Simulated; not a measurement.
Crystal: CSe2.

```xyz
6
Lattice="3.5698 -2.9948 0.0000 3.5698 2.9948 0.0000 0.0000 0.0000 9.4627" Properties=species:S:1:pos:R:3 pbc="T T T"
Se    3.5698    1.7225    8.3213
Se    3.5698   -1.7225    1.1413
Se    3.5698    1.2723    3.5900
Se    3.5698   -1.2723    5.8727
C     0.0000    0.0000    0.0000
C     3.5698    0.0000    4.7313
```

The cell comes from a database or a generator and needn't be the stable form of this composition.

* Program: an electronic-structure code
* Task: relaxation of cell and atoms
* Functional: r2SCAN
* Dispersion: rVV10
* Potentials or basis: built-in PAW
* Cutoff: 500 eV (not typed: the program's choice for these potentials)
* k mesh: 6 × 6 × 3
* Occupations: fermi-dirac, width 0.05 eV
* Spin: no spin polarisation

At the start: volume 33.72 Å³/atom.

Where does the relaxation end?

It ends after 7 steps and the volume is 28.27 Å³/atom (-16.2 %); space group Cmce (No. 64, to 0.05 Å).

The path:
| step | energy change (eV) | largest force (eV/Å) | volume (Å³) |
| --- | --- | --- | --- |
| 1 | 0.0000 | 0.5865 | 202.32 |
| 2 | -0.0755 | 0.2201 | 186.27 |
| 3 | -0.1147 | 0.0828 | 166.22 |
| 4 | -0.1190 | 0.0062 | 170.10 |
| 5 | -0.1195 | 0.0108 | 170.49 |
| 6 | -0.1198 | 0.0010 | 169.64 |
| 7 | -0.1182 | 0.0010 | 169.64 |

Final structure:
```
CELL_PARAMETERS angstrom
3.28622 -2.90357 0.00000
3.28622 2.90357 0.00000
0.00000 0.00000 8.88952
ATOMIC_POSITIONS crystal
Se 0.21862 0.78138 0.87386
Se 0.78138 0.21862 0.12614
Se 0.28138 0.71862 0.37386
Se 0.71862 0.28138 0.62614
C 0.00000 0.00000 0.00000
C 0.50000 0.50000 0.50000
```

Caveat: the volume moved by over 15 %; the plane-wave basis is chosen anew once the cell has moved, so the energies of steps on either side of that aren't comparable; the PAW data sets come from PBE, with cores solved anew for the run's functional, which leaves a small shift of forces and pressure.

Time and hardware: the run behind this (6 atoms in its input) took 3.3 min of wall time on 2 threads of Arm Neoverse V1, with a peak memory of 1.1 GiB. Launch command: `dft run input.yaml --threads 2 --pin off --max-ram 5632MiB --backend cpu --events-out ev --progress --plain --runs-dir out`. The host was shared with other jobs. The program was a development build.
